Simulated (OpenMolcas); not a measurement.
# C3H8Si (SMILES CC(C)[SiH]): a chain of runs, part 4 of 4

OpenMolcas 26.06.

### Step 6. An energy scan at MC-PDFT[tPBE](2,2)/ANO-RCC-VDZP (DKH2, RICD fitting) (run 5)

step5.inp

```
* C3H8Si MC-PDFT
>>> EXPORT MOLCAS_PRINT=2
>>> COPY $CurrDir/step2.RasOrb $Project.RasOrb
>>> ForEach K in (1, 2, 3, 4, 5, 6, 7, 8, 9)

&GATEWAY
 Coord=$CurrDir/point$K.xyz
 Basis=ANO-RCC-VDZP
 Group=NoSym
 RICD

&SEWARD

&RASSCF
 FileOrb=$Project.RasOrb
 Spin=1
 Nactel=2 0 0
 Inactive=19
 Ras2=2
 OrbListing=Nothing

&MCPDFT
 KSDFT=T:PBE
>>> EndDo
```

The run is started by

```bash
$ export MOLCAS_MEM=1860
$ pymolcas step5.inp > step5.log
```

The log of the run:

```text
--- Start Module: gateway ---

                                              &GATEWAY

                       available to each process: 1.9 GB of memory, 1 thread

++    Symmetry information:
      ---------------------

                    Character Table for C1

                             E
                    a        1  x, y, xy, Rz, z, xz, Ry, yz, Rx, I
--

++    Basis set information:
      ----------------------

      Basis set label: C.ANO-RCC...3S2P1D.

      Electronic valence basis set:
      ------------------
      Associated Effective Charge   6.000000 au
      Associated Actual Charge      6.000000 au
      Nuclear Model: Point charge

      Shell  nPrim  nBasis  Cartesian Spherical Contaminant
         s      14       3        X
         p       9       2        X
         d       4       1                 X

      Basis set label: SI.ANO-RCC...4S3P1D.

      Electronic valence basis set:
      ------------------
      Associated Effective Charge  14.000000 au
      Associated Actual Charge     14.000000 au
      Nuclear Model: Point charge

      Shell  nPrim  nBasis  Cartesian Spherical Contaminant
         s      17       4        X
         p      12       3        X
         d       5       1                 X

      Basis set label: H.ANO-RCC...2S1P.

      Electronic valence basis set:
      ------------------
      Associated Effective Charge   1.000000 au
      Associated Actual Charge      1.000000 au
      Nuclear Model: Point charge

      Shell  nPrim  nBasis  Cartesian Spherical Contaminant
         s       8       2        X
         p       4       1        X
--

++    Molecular structure info:
      -------------------------

                    ************************************************
                    **** Cartesian Coordinates / bohr, angstrom ****
                    ************************************************

     Center  Label                x              y              z                     x              y              z
        1      C1              -0.589528       1.691335      -2.181553             -0.311965       0.895016      -1.154428
        2      C2               0.073199      -0.847134      -1.042804              0.038735      -0.448284      -0.551828
        3      C3               1.381456      -0.698224       1.535350              0.731035      -0.369484       0.812472
[... 8 lines of this table left out ...]
       12      H12             -3.654097      -0.568021       1.843186             -1.933665      -0.300584       0.975372

                    ***************************************
                    *    InterNuclear Distances / bohr    *
                    ***************************************

               1 C1            2 C2            3 C3            4 SI4           5 H5            6 H6
    1 C1       0.000000
    2 C2       2.860032        0.000000
    3 C3       4.838402        2.894924        0.000000
    4 SI4      5.669845        3.589835        4.369390        0.000000
[... 7 lines of this table left out ...]
   12 H12      5.540288        4.722243        5.046634        2.889963        6.294053        4.740557

               7 H7            8 H8            9 H9           10 H10          11 H11          12 H12
    7 H7       0.000000
    8 H8       4.775788        0.000000
    9 H9       5.253069        5.654726        0.000000
   10 H10      7.437298        5.439341        3.327979        0.000000
   11 H11      6.360778        4.456236        3.397566        3.279945        0.000000
   12 H12      7.363893        6.566041        5.288374        4.465546        7.018761        0.000000

                    *******************************************
                    *    InterNuclear Distances / angstrom    *
                    *******************************************

               1 C1            2 C2            3 C3            4 SI4           5 H5            6 H6
    1 C1       0.000000
    2 C2       1.513464        0.000000
    3 C3       2.560372        1.531928        0.000000
    4 SI4      3.000353        1.899659        2.312182        0.000000
[... 7 lines of this table left out ...]
   12 H12      2.931794        2.498903        2.670564        1.529303        3.330670        2.508595

               7 H7            8 H8            9 H9           10 H10          11 H11          12 H12
    7 H7       0.000000
    8 H8       2.527238        0.000000
    9 H9       2.779804        2.992352        0.000000
   10 H10      3.935648        2.878375        1.761090        0.000000
   11 H11      3.365979        2.358139        1.797914        1.735672        0.000000
   12 H12      3.896804        3.474599        2.798487        2.363065        3.714168        0.000000

                    **************************************
                    *    Valence Bond Angles / degree    *
                    **************************************
                          Atom centers                 Phi
                      2 C2       1 C1       5 H5       111.12
                      2 C2       1 C1       6 H6       110.66
                      2 C2       1 C1       7 H7       112.00
                      5 H5       1 C1       6 H6       107.45
                      5 H5       1 C1       7 H7       107.32
[... 165 lines left out ...]
      Convergence after 10 iterations
[... 12 lines left out ...]
      conf/sym  11     Coeff  Weight
[... 14 lines left out ...]
      RASSCF energy for state  1                   -407.81881649
[... 42 lines left out ...]
      Dipole Moment (debye):
[... 116 lines left out ...]
      Wave function energy weight                0.00
[... 279 lines left out ...]
      Nuclear repulsion energy =  159.98916568
[... 89 lines left out ...]
      printout of CI-coefficients larger than  0.05 for root  1
[... 9 lines left out ...]
      *                                                    Final results                                                     *
[... 19 lines left out ...]
::    RASSCF root number  1 Total energy:   -407.82994873
[... 90 lines left out ...]
      Spin density orbitals for root   1 are written to the SPDORB.1 file
[... 117 lines left out ...]
      Total MCPDFT energy for state   1                                  -408.90673605
[... 296 lines left out ...]
      Convergence after 10 iterations
[... 12 lines left out ...]
      conf/sym  11     Coeff  Weight
[... 14 lines left out ...]
      RASSCF energy for state  1                   -407.82579679
[... 42 lines left out ...]
      Dipole Moment (debye):
[... 116 lines left out ...]
      Wave function energy weight                0.00
[... 279 lines left out ...]
      Nuclear repulsion energy =  159.01914236
[... 89 lines left out ...]
      printout of CI-coefficients larger than  0.05 for root  1
[... 9 lines left out ...]
      *                                                    Final results                                                     *
[... 19 lines left out ...]
::    RASSCF root number  1 Total energy:   -407.80636294
[... 90 lines left out ...]
      Spin density orbitals for root   1 are written to the SPDORB.1 file
[... 117 lines left out ...]
      Total MCPDFT energy for state   1                                  -408.88085656
[... 296 lines left out ...]
      Convergence after 10 iterations
[... 12 lines left out ...]
      conf/sym  11     Coeff  Weight
[... 14 lines left out ...]
      RASSCF energy for state  1                   -407.77346164
[... 42 lines left out ...]
      Dipole Moment (debye):
[... 116 lines left out ...]
      Wave function energy weight                0.00
[... 276 lines left out ...]
      Nuclear repulsion energy =  157.79282580
[... 89 lines left out ...]
      printout of CI-coefficients larger than  0.05 for root  1
[... 9 lines left out ...]
      *                                                    Final results                                                     *
[... 19 lines left out ...]
::    RASSCF root number  1 Total energy:   -407.73583537
[... 90 lines left out ...]
      Spin density orbitals for root   1 are written to the SPDORB.1 file
[... 117 lines left out ...]
      Total MCPDFT energy for state   1                                  -408.80396344
[... 293 lines left out ...]
      Convergence after 10 iterations
[... 12 lines left out ...]
      conf/sym  11     Coeff  Weight
[... 14 lines left out ...]
      RASSCF energy for state  1                   -407.70332227
[... 42 lines left out ...]
      Dipole Moment (debye):
[... 114 lines left out ...]
      Wave function energy weight                0.00
[... 276 lines left out ...]
      Nuclear repulsion energy =  156.53474562
[... 89 lines left out ...]
      printout of CI-coefficients larger than  0.05 for root  1
[... 9 lines left out ...]
      *                                                    Final results                                                     *
[... 19 lines left out ...]
::    RASSCF root number  1 Total energy:   -407.68039846
[... 88 lines left out ...]
      Spin density orbitals for root   1 are written to the SPDORB.1 file
[... 117 lines left out ...]
      Total MCPDFT energy for state   1                                  -408.73702477
[... 293 lines left out ...]
      Convergence after 10 iterations
[... 12 lines left out ...]
      conf/sym  11     Coeff  Weight
[... 14 lines left out ...]
      RASSCF energy for state  1                   -407.67006751
[... 42 lines left out ...]
      Dipole Moment (debye):
[... 22 lines left out ...]
                   C1       C2       C3       SI4      H5       H6       H7       H8       H9       H10
      Nuclear      6.0000   6.0000   6.0000  14.0000   1.0000   1.0000   1.0000   1.0000   1.0000   1.0000
      Electronic  -6.1832  -6.2824  -6.2411 -13.7177  -1.0069  -0.9100  -0.9137  -0.9076  -0.8862  -0.9150

      Total       -0.1832  -0.2824  -0.2411   0.2823  -0.0069   0.0900   0.0863   0.0924   0.1138   0.0850

                   H11      H12
      Nuclear      1.0000   1.0000
      Electronic  -0.8854  -1.1508

      Total        0.1146  -0.1508
--

      Natural Bond Order analysis for root number:  1

++    Natural Bond Order analysis
      ---------------------------
      Based on LoProp computed density
      -------------------------------------------------------------------------------------
      Atom A       Atom B       Bond Order
      -------------------------------------------------------------------------------------
      NBO located      0.998 non-bonded electrons on atom C1
      NBO located      1.000 non-bonded electrons on atom C2
      NBO located      0.997 non-bonded electrons on atom C3
      NBO located      0.995 non-bonded electrons on atom SI4
      NBO located      1.000 non-bonded electrons on atom SI4
      NBO located      0.999 non-bonded electrons on atom SI4
      NBO located      0.999 non-bonded electrons on atom SI4
      NBO located      0.999 non-bonded electrons on atom SI4
      The remaining   15.476 electrons are to be considered as diffuse
--

--

      Average orbitals are written to the RASORB file
      Natural orbitals for root   1 are written to the RASORB.1 file
      Spin density orbitals for root   1 are written to the SPDORB.1 file

--- Stop Module: rasscf /rc=_RC_ALL_IS_WELL_ ---
--- Module rasscf spent 4 seconds ---

--- Start Module: mcpdft ---

                                              &MCPDFT

                       available to each process: 1.9 GB of memory, 1 thread

 ###############################################################################
 ###    WARNING: Deprecation warning: KSDF should be replaced                ###
 ###    with FUNC keyword                                                    ###
 ###############################################################################

++    Wave function specifications:
      -----------------------------

      Number of closed shell electrons          38
      Number of electrons in active shells       2
      Max number of holes in RAS1 space          0
      Max nr of electrons in RAS3 space          0
      Number of inactive orbitals               19
      Number of active orbitals                  2
      Number of secondary orbitals              79
      Spin quantum number                      0.0
      State symmetry                             1
      Number of CSFs                             3
      Number of RASSCF root(s) available         1
--

++    Orbital specifications:
      -----------------------

      Symmetry species                           1
                                                 a
      Frozen orbitals                            0
      Inactive orbitals                         19
      Active orbitals                            2
      RAS1 orbitals                              0
      RAS2 orbitals                              2
      RAS3 orbitals                              0
      Secondary orbitals                        79
      Deleted orbitals                           0
      Number of basis functions                100
--

++    MCPDFT specifications:
      ----------------------

      Cholesky decomposition                     On
      Type of calculation                        MC-PDFT
      On-Top Functional                          T:PBE
      Exchange scaling factor                    1.00
      Correlation scaling factor                 1.00
      Wave function energy weight                0.00
--

      Numerical integration parameters
      --------------------------------
      Radial quadrature type:                         MHL
      Size of radial grid:                            75
      Lebedev angular grid:                           29
      Angular grid pruned with the crowding factor:  3.00E+00
                                 and fading factor:  6.00E+00
      Screening threshold for integral computation:   1.00E-11
      Radial quadrature accuracy:                     1.00E-25
      Maximum batch size:                             128
      AO values are stored on disk

++    DFT functional specifications:
      ------------------------------
      Using Libxc version: 6.2.2
      Please cite the following reference:
      S. Lehtola, C. Steigemann, M. J.T. Oliveira, and M. A.L. Marques.,  SoftwareX 7, 1–5 (2018) doi:10.1016/j.softx.2017.11.002

      * Perdew, Burke & Ernzerhof
        - J. P. Perdew, K. Burke, and M. Ernzerhof.,  Phys. Rev. Lett. 77, 3865 (1996) doi:10.1103/PhysRevLett.77.3865
        - J. P. Perdew, K. Burke, and M. Ernzerhof.,  Phys. Rev. Lett. 78, 1396 (1997) doi:10.1103/PhysRevLett.78.1396
      * Perdew, Burke & Ernzerhof
        - J. P. Perdew, K. Burke, and M. Ernzerhof.,  Phys. Rev. Lett. 77, 3865 (1996) doi:10.1103/PhysRevLett.77.3865
        - J. P. Perdew, K. Burke, and M. Ernzerhof.,  Phys. Rev. Lett. 78, 1396 (1997) doi:10.1103/PhysRevLett.78.1396
--
   File JOBOLD not found -- use JOBIPH.
      The MO-coefficients are taken from the file:
      JOBIPH
 Reference MC-SCF energies taken from JOBIPH

++    MC-PDFT RESULTS, STATE 0001
      ---------------------------

      MCSCF reference energy                                             -407.67006751

      Integrated total density:                                                 40.000
      Integrated alpha density before functional transformation:                20.000
      Integrated  beta density before functional transformation:                20.000
      Integrated alpha density  after functional transformation:                20.957
      Integrated  beta density  after functional transformation:                19.043
      Integrated alpha tau     before functional transformation:                 0.000
      Integrated  beta tau     before functional transformation:                 0.000
      Integrated alpha tau      after functional transformation:                 0.000
      Integrated  beta tau      after functional transformation:                 0.000
      NOTE:
      Densities after transformation are intermediate quantities
      and should not be interpreted as real spin densities

      Exchange energy scaling factor                                          1.000000
      Correlation energy scaling factor                                       1.000000

      Integrated alpha exchange energy                                      -19.637374
      Integrated beta  exchange energy                                      -18.884203
      Integrated  correlation   energy                                       -1.315208

      Nuclear Repulsion energy                                            155.78645592
      CASSCF contribution energy                                         -368.88664799
      On-top energy                                                       -39.83678452

      Total MCPDFT energy for state   1                                  -408.72343251
--

::    MCPDFT root number  1 Total energy:   -408.72343251

--- Stop Module: mcpdft /rc=_RC_ALL_IS_WELL_ ---
--- Module mcpdft spent 2 seconds ---

>>> END FOREACH

.##################.
.# Happy landing! #.
.##################.

    Timing: Wall=116.93 User=110.30 System=5.71
```

It took 2 min on 1 thread of Intel Xeon Platinum 8259CL at 2.50GHz (Skylake/Cascade Lake), shared host; peak memory 0.085 GiB.

The scan, from its lowest point:

| H5–C1 (Å) | energy (kJ/mol) |
| --- | --- |
| 0.983 | 26.9 |
| 1.093 | 0.0 |
| 1.202 | 13.1 |
| 1.366 | 67.9 |
| 1.584 | 160.8 |
| 1.857 | 269.8 |
| 2.185 | 369.2 |
| 2.622 | 445.6 |
| 3.278 | 481.3 |

### Step 7. What came out

The summary covers parts 1 to 4.

```
                                                         quantity          value
                               run 1, HF/ANO-RCC-MB: total energy  -407.58123 Eh
                              run 1, HF/ANO-RCC-MB: dipole moment         1.15 D
                                run 1, HF/ANO-RCC-MB: HOMO energy       -8.96 eV
                                run 1, HF/ANO-RCC-MB: LUMO energy        2.02 eV
                              run 1, HF/ANO-RCC-MB: HOMO–LUMO gap       10.98 eV
                    run 2, CASSCF(2,2)/ANO-RCC-VDZP: total energy  -407.82994 Eh
  run 2, CASSCF(2,2)/ANO-RCC-VDZP: dipole moment (CASSCF density)         1.84 D
       run 3, CASPT2(2,2)/ANO-RCC-VDZP: lowest energy of the scan  -408.35824 Eh
    run 4, SC-NEVPT2(2,2)/ANO-RCC-VDZP: lowest energy of the scan  -408.35506 Eh
run 5, MC-PDFT[tPBE](2,2)/ANO-RCC-VDZP: lowest energy of the scan  -408.90674 Eh
```

What this shows: Mulliken charges (run 1, HF/ANO-RCC-MB) run from -0.48 on C3 to +0.38 on Si4. Mulliken charges (run 2, CASSCF(2,2)/ANO-RCC-VDZP) run from -0.14 on H12 to +0.27 on C1; they depend strongly on the basis.
